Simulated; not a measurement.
**TaN: response to strain**

Aim: deform TaN (equal xx and yy strain of -2 %) and compute stress, forces and field gradients with LAPW, PAW and all-electron datasets made for the crystal.

Computed with an electronic-structure code (DFT PBE, scalar-relativistic, unless a step's input says otherwise).

**1. The system as given**

Symmetry: P6_3/mmc, No. 194, hexagonal system. The conventional cell has a = 3.048 Å, b = 3.048 Å, c = 4.918 Å, α = 90.00°, β = 90.00°, γ = 120.00°. Ta (site symmetry -3m) is surrounded by 6 N at 2.15 Å and 2 Ta at 2.46 Å. Around N (site symmetry -6m2) lie 6 Ta at 2.15 Å.

Coordinates:

```
CELL_PARAMETERS angstrom
3.04800 0.00000 0.00000
-1.52400 2.63965 0.00000
0.00000 0.00000 4.91800
ATOMIC_POSITIONS crystal
Ta 0.00000 0.00000 0.00000
Ta 0.00000 0.00000 0.50000
N 0.33333 0.66667 0.25000
N 0.66667 0.33333 0.75000
```

Atoms are numbered in the order of the input: Ta1, Ta2, N3, N4.

**2. The deformed structure**

Space group P6_3/mmc before, P6_3/mmc after.

**3. All-electron LAPW**

input.yaml

```yaml
crystal:
  lattice:
    - [2.987041939, 0.0, 0.0]
    - [-1.4935209695, 2.5868542013, 0.0]
    - [0.0, 0.0, 4.918]
  atoms:
    - { symbol: Ta, position: [0.0, 0.0, 0.0] }
    - { symbol: Ta, position: [0.0, 0.0, 0.5] }
    - { symbol: "N", position: [0.3333333333, 0.6666666667, 0.25] }
    - { symbol: "N", position: [0.6666666667, 0.3333333333, 0.75] }
kpoints:
  mp_grid: { grid: [9, 9, 5] }
  band_path:
    path:
      - [0.0, 0.0, 0.0]
      - [0.5, 0.0, 0.0]
      - [0.3333333333, 0.3333333333, 0.0]
      - [0.0, 0.0, 0.0]
      - [0.0, 0.0, 0.5]
      - [0.5, 0.0, 0.5]
      - [0.3333333333, 0.3333333333, 0.5]
      - [0.0, 0.0, 0.5]
      - [0.5, 0.0, 0.5]
    npoints: 5
scf:
  occupations: { method: fermi_dirac, width: 0.01 }
hamiltonian:
  xc: pbe
  pseudopotentials: { kind: all_electron, lapw: { basis_error: 0.0005 } }
output:
  forces: true
  stress: true
  eigenvalues: true
```

On the command line:

```console
$ dft run input.yaml --threads 1 --pin off --max-ram 4096MiB --backend cpu --events-out ev --progress --plain --runs-dir out
```

Log:

```text
LAPW: plane waves up to 10.535 Å⁻¹, error target 5.0e-4 eV per atom; small_component_spin mean_spin; N in spheres of 0.893 Å, 7 of its electrons in bands, Dirac shells []; Ta in spheres of 1.225 Å, 45 of its electrons in bands, Dirac shells []
Engine: dft
Pseudopotentials: kind: all_electron
Pseudopotential: Ta, LAPW, valence charge 45, Koelling and Harmon's equation, gaussian nucleus
Pseudopotential: N, LAPW, valence charge 7, Koelling and Harmon's equation, gaussian nucleus
Functional definition: PBE
  parameter kappa = 0.804
  parameter beta = 0.06672455060314922
  exchange = pbe_x(kappa = kappa, mu = beta*pi^2/3)
  correlation = pbe_c(beta = beta)
Crystal: 4 atoms, lattice volume = 38.002 Å³
Basis set: ecut = 422.8356605680944 eV, 725 PW (Γ), exchange–correlation at level 2
Bands: 63, of which v1, the nominal top of the filled ones, is band 52 counted from 1 (51 counted from 0)
Symmetry: 24 space group operations
Space group: P63/mmc (ITA 194), of the structure as read, at distance tolerance 3.4e-5 Å
k-points: 36 of 405
Non-local potential: Ta, projectors of the file, none
Non-local potential: N, projectors of the file, none
Initial density: superposition of atomic densities (chi_scale 0.1, normalization cell, long waves kept (reshape's long-wave potential 0.00 eV rms))
Initial wavefunctions: plane waves of lowest kinetic energy (no species holds an atomic orbital)
Functional: x = pbe(κ = 0.804, μ = 0.2195149727645171), c = pbe(β = 0.06672455060314922)
iter 1 solved again at ethr=7.39e-3 eV; its pass at ethr=1.00e-1 eV (dr2=7.68e0 eV) is discarded
SCF iter   1: F=—  HF=-852122.375460 eV  |F-HF|=—  |Δ(HF+E_count)|=         —  Δρ=1.36e-1  dr2=7.68e0  ethr=7.39e-3  ⟨swp⟩=2.0  Hψ=14338  notcnv=0
preconditioner: auto → Resta (q_TF=auto, 3.227 Å⁻¹)  ε∞=4.6  [insulator: Δε(μ)=0.050 eV  Ē_g=24.500 eV  σ=0.010 eV  W_gap=0.74  n_scr=22 (ndim 8)  ℏωp=46.7 eV  f_vac=0.000  D(μ)=2.56/eV (n_scr^D=22)  ε∞_Penn≈4.6]
iter 2 solved again at ethr=2.43e-4 eV; its pass at ethr=7.38e-3 eV (dr2=2.53e-1 eV) is discarded
SCF iter   2: F=—  HF=-852119.278706 eV  |F-HF|=—  |Δ(HF+E_count)|=    3.10e0  Δρ=2.82e-2  dr2=2.53e-1  ethr=2.43e-4  ⟨swp⟩=2.0  Hψ=11497  notcnv=0
SCF iter   3: F=—  HF=-852119.134832 eV  |F-HF|=—  |Δ(HF+E_count)|=   1.44e-1  Δρ=2.72e-2  dr2=3.23e-1  ethr=2.43e-4  ⟨swp⟩=2.5  Hψ=7188  notcnv=0
SCF iter   4: F=—  HF=-852119.130335 eV  |F-HF|=—  |Δ(HF+E_count)|=         —  Δρ=8.79e-3  dr2=3.41e-2  ethr=2.43e-4  ⟨swp⟩=2.0  Hψ=6938  notcnv=0
the basis was enlarged: its passes take 1.9 MiB over the memory plan, 1 of 1 planned eigensolver slots
SCF iter   5: F=—  HF=-852119.079250 eV  |F-HF|=—  |Δ(HF+E_count)|=   5.11e-2  Δρ=2.39e-3  dr2=1.11e-3  ethr=3.28e-5  ⟨swp⟩=2.0  Hψ=7164  notcnv=0
SCF iter   6: F=—  HF=-852119.079505 eV  |F-HF|=—  |Δ(HF+E_count)|=   2.55e-4  Δρ=6.39e-4  dr2=1.07e-4  ethr=1.07e-6  ⟨swp⟩=2.9  Hψ=7121  notcnv=0
SCF iter   7: F=—  HF=-852119.079520 eV  |F-HF|=—  |Δ(HF+E_count)|=   1.53e-5  Δρ=2.41e-4  dr2=1.74e-5  ethr=1.03e-7  ⟨swp⟩=2.6  Hψ=6804  notcnv=0
SCF iter   8: F=—  HF=-852119.079529 eV  |F-HF|=—  |Δ(HF+E_count)|=   8.59e-6  Δρ=5.51e-5  dr2=9.39e-7  ethr=1.67e-8  ⟨swp⟩=3.0  Hψ=6972  notcnv=0
SCF iter   9: F=-852119.079529 eV  HF=-852119.079529 eV  |F-HF|=7.22e-8  |Δ(HF+E_count)|=   1.98e-8  Δρ=1.35e-5  dr2=8.61e-8  ethr=9.03e-10  ⟨swp⟩=3.0  Hψ=7078  notcnv=0
SCF 1 converged in 9 iterations: F = -852119.079529 eV  dr2 = 8.61e-8
the search or the solves at the SCF's close seem to have found levels that the self-consistency loop had missed (the run counts 1). By its estimate they hold under 1e-12 electrons; where the run keeps them, the occupations were computed again with them
NSCF: frozen V_eff on 41 k-points
SCF converged after 9 iterations
Free energy (F): -852119.079529 eV
Harris-Foulkes:  -852119.079529 eV  (|F-HF|=7.22e-8)
Internal energy: -852119.078442 eV  (E = F + TS)
E sigma→0 (E₀):  -852119.078986 eV
Entropy (-TS):   -0.001087 eV (-0.272 meV/atom)
Fermi energy:    29.785596 eV
--- Per-component energies (eV) ---
  E_band       = -11080.243862
  E_kinetic    = 950898.160936
  E_xc         = -17635.027206
  E_electrostatic = -1785382.212172  (all electrons and nuclei)
  E_smearing   = -0.001087  (= −TS)
  E_closure    = 0.000000  (closes the sum)
  E_atoms      = -852082.224143  (free atoms, spherical and without spin; not in F)
  Σ components = -852119.079529   (vs F -852119.079529, Δ=0.00e0)
  Basis errors (estimates in eV, not in F): energy 1.7e-4 per atom: plane waves 1.5e-4 (8.5e-5 summed), levels above the bands 0.0e0, relativity 3.0e-8, radial functions 1.9e-5, core shells 1.7e-11; eigenvalues (radial functions only) 1.6e-6; not estimated: angular momenta, meshes, grids; target (lapw.basis_error) 5.0e-4; muffin-tin radii N 0.893 Å, Ta 1.225 Å
--- Forces (eV/Å), atoms counted from 1 ---
  atom   1  Ta     0.00000000    -0.00000000     0.00000000
  atom   2  Ta     0.00000000    -0.00000000    -0.00000000
  atom   3  N      0.00000000    -0.00000000     0.00000000
  atom   4  N     -0.00000000     0.00000000     0.00000000
  max |Σ_I F_I| component: 9.25e-18 eV/Å
--- Stress (GPa, compression-positive) ---
       47.443338       0.000000       0.000000
        0.000000      47.443338       0.000000
        0.000000       0.000000     143.806074
  P = ⅓ Tr σ = 79.5643 GPa (795.643 kbar)
--- Band table (eV; the first three rows and the last of 36) ---
  k-point 0: bands = ["-505.4842", "-505.4842", "-366.0159", "-366.0159", "-366.0159", "-366.0159", "-365.9733", "-365.9733", "-348.3292", "-348.3292", "-187.5789", "-187.5789", "-187.5789", "-187.5789", "-187.5487", "-187.5487", "-187.5487", "-187.5487", "-187.5189", "-187.5186", "-39.0215", "-38.7136", "-7.3956", "-5.3965", "-5.3965", "-5.0165", "-5.0165", "-4.3001", "9.3198", "9.4461", "9.4492", "9.4492", "9.4697", "9.4922", "9.4922", "9.5271", "9.5271", "9.5374", "9.5401", "9.6169", "9.6169", "9.6327", "10.5625", "14.2678", "19.3959", "21.8053", "21.8053", "24.4092", "26.0899", "26.1653", "26.1653", "28.0962", "28.0962", "29.1423", "29.1423", "33.0529", "34.3621", "35.0014", "35.0014", "36.4425", "37.6233", "37.6233", "43.4109"]
  k-point 1: bands = ["-505.4842", "-505.4842", "-366.0159", "-366.0159", "-366.0159", "-366.0159", "-365.9733", "-365.9733", "-348.3292", "-348.3292", "-187.5789", "-187.5789", "-187.5789", "-187.5789", "-187.5487", "-187.5487", "-187.5487", "-187.5487", "-187.5189", "-187.5186", "-38.9928", "-38.7438", "-7.1407", "-5.3612", "-5.3612", "-5.0539", "-5.0539", "-4.6491", "9.3357", "9.4359", "9.4573", "9.4573", "9.4760", "9.5018", "9.5018", "9.5200", "9.5200", "9.5377", "9.5399", "9.6028", "9.6028", "9.6064", "10.8751", "13.7700", "20.0331", "22.0667", "22.0667", "24.2235", "25.3108", "25.3108", "26.4408", "28.4303", "28.4303", "29.9789", "29.9789", "33.6673", "33.8778", "34.2381", "34.2381", "35.8189", "36.9851", "36.9851", "42.3609"]
  k-point 2: bands = ["-505.4842", "-505.4842", "-366.0159", "-366.0159", "-366.0159", "-366.0159", "-365.9733", "-365.9733", "-348.3292", "-348.3292", "-187.5789", "-187.5789", "-187.5789", "-187.5789", "-187.5487", "-187.5487", "-187.5487", "-187.5487", "-187.5188", "-187.5187", "-38.9171", "-38.8219", "-6.4407", "-5.4966", "-5.2680", "-5.2680", "-5.1506", "-5.1506", "9.3744", "9.4119", "9.4777", "9.4777", "9.4994", "9.5014", "9.5014", "9.5293", "9.5293", "9.5383", "9.5392", "9.5483", "9.5679", "9.5679", "11.6804", "12.7367", "21.4535", "22.8161", "22.8161", "23.0408", "23.9586", "23.9586", "28.3825", "29.3568", "29.3568", "30.3960", "30.3960", "31.3611", "33.9616", "33.9616", "34.9059", "35.4475", "35.4475", "35.5872", "40.6310"]
  k-point 35: bands = ["-505.4842", "-505.4842", "-366.0159", "-366.0159", "-366.0159", "-366.0159", "-365.9733", "-365.9733", "-348.3292", "-348.3292", "-187.5789", "-187.5789", "-187.5789", "-187.5789", "-187.5487", "-187.5487", "-187.5487", "-187.5487", "-187.5188", "-187.5187", "-38.8402", "-38.7474", "-6.1598", "-5.9866", "-5.9866", "-5.8140", "-5.8140", "-5.2719", "9.4387", "9.4387", "9.4734", "9.4767", "9.4970", "9.5099", "9.5099", "9.5107", "9.5114", "9.5114", "9.5344", "9.5480", "9.5480", "9.5783", "13.0792", "13.0792", "21.1726", "21.1726", "22.8076", "22.8076", "22.8741", "24.2776", "29.4252", "29.4252", "30.2291", "32.4275", "32.4275", "32.5624", "35.3214", "35.3214", "38.6565", "38.6565", "40.3830", "41.3896", "42.0741"]
```

It took 55 s on 1 thread of Arm Neoverse V2, shared host; peak memory 0.55 GiB.

In short: pressure 79.56 GPa; no gap.

**4. PAW with frozen cores**

input.yaml

```yaml
crystal:
  lattice:
    - [2.987041939, 0.0, 0.0]
    - [-1.4935209695, 2.5868542013, 0.0]
    - [0.0, 0.0, 4.918]
  atoms:
    - { symbol: Ta, position: [0.0, 0.0, 0.0] }
    - { symbol: Ta, position: [0.0, 0.0, 0.5] }
    - { symbol: "N", position: [0.3333333333, 0.6666666667, 0.25] }
    - { symbol: "N", position: [0.6666666667, 0.3333333333, 0.75] }
kpoints:
  mp_grid: { grid: [9, 9, 5] }
scf:
  occupations: { method: fermi_dirac, width: 0.01 }
hamiltonian:
  xc: pbe
  pseudopotentials: { kind: paw }
output:
  forces: true
  stress: true
  eigenvalues: true
  efg: { contact_densities: true }
  write_density: true
  write_potential: true
  elf: true
  volumetric_format: npy
```

On the command line:

```console
$ dft run input.yaml --threads 1 --pin off --max-ram 4096MiB --backend cpu --events-out ev --progress --plain --runs-dir out
```

Log:

```text
Ta: output.efg is read without spin–orbit coupling, which moves field gradients at and beside such atoms by some per cent and up to a factor of two; PAW files take it under magnetization.noncollinear and magnetization.spin_orbit
[... 1 set-up line as earlier in the session ...]
Pseudopotentials: kind: paw
Pseudopotential: Ta, paw, valence charge 13, recommended cutoff 420 eV (normal)
Pseudopotential: N, paw, valence charge 5, recommended cutoff 420 eV (normal)
[... 5 set-up lines as earlier in the session ...]
Crystal: 4 atoms, lattice volume = 38.002 Å³
Basis set: ecut = 420 eV, 713 PW (Γ), exchange–correlation on 40×40×72 points (8 copies of the dense FFT grid, shifted against one another)
Bands: 22, of which v1, the nominal top of the filled ones, is band 18 counted from 1 (17 counted from 0)
[... 2 set-up lines as earlier in the session ...]
k-points: 36 of 405
Non-local potential: Ta, projectors of the file, l = 0: 3, l = 1: 2, l = 2: 2, l = 3: 1
Non-local potential: N, projectors of the file, l = 0: 2, l = 1: 2, l = 2: 1
PAW form: soft (Blöchl's): semilocal exchange-correlation on the pseudo side does not see the compensation charge
PAW one-centre angular grid: Ta, 590 points (default); XC on 64 Gauss nodes
PAW one-centre angular grid: N, 110 points (default); XC on 64 Gauss nodes
Initial density: superposition of atomic densities (neutral atoms: chi_scale 0, normalization atom), corrected by the library's trained network
Initial wavefunctions: pseudopotential atomic-orbital guess
[... 1 set-up line as earlier in the session ...]
SCF iter   1: F=—  HF=-20633.122723 eV  |F-HF|=—  |Δ(HF+E_count)|=         —  Δρ=1.43e-2  dr2=3.23e-2  ethr=1.77e-3  ⟨swp⟩=6.0  Hψ=3776  notcnv=0
preconditioner: auto → none  [insulator: Δε(μ)=0.065 eV  Ē_g=10.337 eV  σ=0.010 eV  W_gap=0.70  n_scr=10 (ndim 8)  ℏωp=26.9 eV  f_vac=0.000  D(μ)=3.89/eV (n_scr^D=42)  ε∞_Penn≈7.8]
SCF iter   2: F=—  HF=-20633.116593 eV  |F-HF|=—  |Δ(HF+E_count)|=   6.13e-3  Δρ=6.54e-3  dr2=5.75e-3  ethr=8.97e-5  ⟨swp⟩=2.0  Hψ=1204  notcnv=0  defer=5
SCF iter   3: F=—  HF=-20633.116033 eV  |F-HF|=—  |Δ(HF+E_count)|=   5.59e-4  Δρ=6.64e-4  dr2=5.97e-5  ethr=1.60e-5  ⟨swp⟩=2.0  Hψ=922  notcnv=0  defer=5
SCF iter   4: F=—  HF=-20633.116075 eV  |F-HF|=—  |Δ(HF+E_count)|=   4.20e-5  Δρ=9.13e-5  dr2=1.29e-6  ethr=1.66e-7  ⟨swp⟩=2.0  Hψ=1362  notcnv=0  defer=5
SCF iter   5: F=—  HF=-20633.116075 eV  |F-HF|=—  |Δ(HF+E_count)|=   9.87e-8  Δρ=2.06e-5  dr2=1.01e-7  ethr=3.58e-9  ⟨swp⟩=2.0  Hψ=1138  notcnv=0  defer=5
SCF iter   6: F=-20633.116075 eV  HF=-20633.116075 eV  |F-HF|=6.91e-10  |Δ(HF+E_count)|=   6.25e-9  Δρ=4.07e-6  dr2=2.87e-9  ethr=2.78e-10  ⟨swp⟩=8.9  Hψ=4929  notcnv=0
SCF 1 converged in 6 iterations: F = -20633.116075 eV  dr2 = 2.87e-9
SCF converged after 6 iterations
Free energy (F): -20633.116075 eV
Harris-Foulkes:  -20633.116075 eV  (|F-HF|=6.91e-10)
Internal energy: -20633.115011 eV  (E = F + TS)
E sigma→0 (E₀):  -20633.115543 eV
Entropy (-TS):   -0.001065 eV (-0.266 meV/atom)
Fermi energy:    23.886225 eV
--- Per-component energies (eV) ---
  E_band       = 0.127518
  E_kinetic    = 1028.482972
  E_local      = -1087.358991  (includes V_loc(G=0)·N_el)
  E_nonlocal   = 126.632498
  E_hartree    = 388.876297
  E_xc         = -567.232022
  E_vxc        = -574.468970  (∫ρ·V_xc dr)
  E_paw        = -17053.315008  (= ΣΔE_a)
  E_vpaw       = -270.913062  (= ΣTr[D̂ρ^β])
  E_aug_tail   = 0.000567  (compensation charges beyond the density's cutoff)
  E_ewald      = -3469.201325
  E_smearing   = -0.001065  (= −TS)
  E_closure    = 0.000000  (closes the sum)
  Σ components = -20633.116075   (vs F -20633.116075, Δ=0.00e0)
--- Forces (eV/Å), atoms counted from 1 ---
  atom   1  Ta     0.00000000     0.00000000     0.00000000
  atom   2  Ta    -0.00000000     0.00000000     0.00000000
  atom   3  N     -0.00000000    -0.00000000     0.00000000
  atom   4  N      0.00000000     0.00000000     0.00000000
  max |Σ_I F_I| component: 5.26e-31 eV/Å
--- Stress (GPa, compression-positive) ---
       48.028075       0.000000       0.000000
       -0.000000      48.028075       0.000000
        0.000000       0.000000     144.797439
  P = ⅓ Tr σ = 80.2845 GPa (802.845 kbar)
--- PAW observables at the nuclei: V_zz in 10²¹ V/m², potentials from the cell's mean, atoms counted from 1 ---
  atom   1  Ta V_zz =   -20.829474   η = 0.0000   by run symmetry: allowed
            electrostatic potential = -14506.039176 V   contact ρ = 8154460.024395 e/Å³
  atom   2  Ta V_zz =   -20.829474   η = 0.0000   by run symmetry: allowed
            electrostatic potential = -14506.039176 V   contact ρ = 8154460.024395 e/Å³
  atom   3  N  V_zz =    +0.325408   η = 0.0000   by run symmetry: allowed
            electrostatic potential = -533.494986 V   contact ρ = 1413.774978 e/Å³
  atom   4  N  V_zz =    +0.325408   η = 0.0000   by run symmetry: allowed
            electrostatic potential = -533.494986 V   contact ρ = 1413.774978 e/Å³
--- Band table (eV; the first three rows and the last of 36) ---
  k-point 0: bands = ["-44.8353", "-44.5254", "-13.2389", "-11.2332", "-11.2332", "-10.8541", "-10.8541", "-10.1177", "4.6603", "8.2499", "13.4926", "15.8957", "15.8957", "18.5038", "20.1638", "20.2367", "20.2367", "22.2009", "22.2009", "23.2519", "23.2519", "27.1450"]
  k-point 1: bands = ["-44.8062", "-44.5555", "-12.9846", "-11.1984", "-11.1984", "-10.8918", "-10.8918", "-10.4736", "4.9625", "7.7694", "14.1210", "16.1547", "16.1547", "18.3116", "19.3864", "19.3864", "20.5205", "22.5348", "22.5348", "24.0852", "24.0852", "27.7602"]
  k-point 2: bands = ["-44.7296", "-44.6338", "-12.2838", "-11.3331", "-11.1060", "-11.1060", "-10.9889", "-10.9889", "5.7434", "6.7679", "15.5336", "16.8989", "16.8989", "17.1217", "18.0376", "18.0376", "22.4733", "23.4612", "23.4612", "24.5010", "24.5010", "25.4635"]
  k-point 35: bands = ["-44.6518", "-44.5585", "-11.9982", "-11.8303", "-11.8303", "-11.6561", "-11.6561", "-11.1070", "7.0964", "7.0964", "15.2502", "15.2502", "16.8959", "16.8959", "16.9650", "18.3698", "23.5249", "23.5249", "24.3309", "26.5326", "26.5326", "26.6734"]
```

Run time: 3.2 s. Hardware: 1 thread of Arm Neoverse V2, shared host; peak memory 0.37 GiB.

Result: pressure 80.28 GPa; no gap; Vzz Ta1 -20.83 (η = 0.00), N3 0.33 (η = 0.00) (10²¹ V/m²).

Density in a lattice plane of the grid's cell (edges 2.99 and 4.92 Å, at 0.000 of the third edge), which holds Ta.

Ten even steps from '0' (0.28 e/Å³) to '9' (4.43 e/Å³):
```
99952000002599
98631000001368
54210000000124
11000000000001
00000000000000
11000000000001
54210000000124
99631000001369
99952000002599
79962000002699
99952000002599
99631000001369
54210000000124
11000000000001
00000000000000
11000000000001
54210000000124
98631000001368
99952000002599
68962000002698
```
Columns run along the first of these edges and rows up along the second, over one cell in 14 and 20 even steps from the bottom left corner. Atoms in the plane (fractional): Ta at (0.00, 0.00), Ta at (0.00, 0.50).

ELF in the same plane.

Ten even steps from ' ' (0.00) to '@' (0.72):
```
--++@@@@++::::--::::++@@@@++
@@@@@@**--::--==--::--**@@@@
@@%%**--::==******==::--**%%
++==----==**%%%%%%**==----==
==----==++##%%@@%%##++==----
++==----==**%%%%%%**==----==
@@%%**--::==******==::--**%%
@@@@@@**--::--==--::--**@@@@
--++@@@@++::::--::::++@@@@++
  ::%%@@**::::::::::**@@%%::
--++@@@@++::::--::::++@@@@++
@@@@@@**--::--==--::--**@@@@
@@%%**--::==******==::--**%%
++==----==**%%%%%%**==----==
==----==++##%%@@%%##++==----
++==----==**%%%%%%**==----==
@@%%**--::==******==::--**%%
@@@@@@**--::--==--::--**@@@@
--++@@@@++::::--::::++@@@@++
  ::%%@@**::::::::::**@@%%::
```
Columns run along the first of these edges and rows up along the second, over one cell in 14 and 20 even steps from the bottom left corner. Atoms in the plane (fractional): Ta at (0.00, 0.00), Ta at (0.00, 0.50).

Both are smooth fields of the valence electrons: close to the nuclei they are not physical.

Outside the cores ELF peaks at 0.81 in the shell around N, 0.7 Å from N.

(Continued in part 2 of 2.)
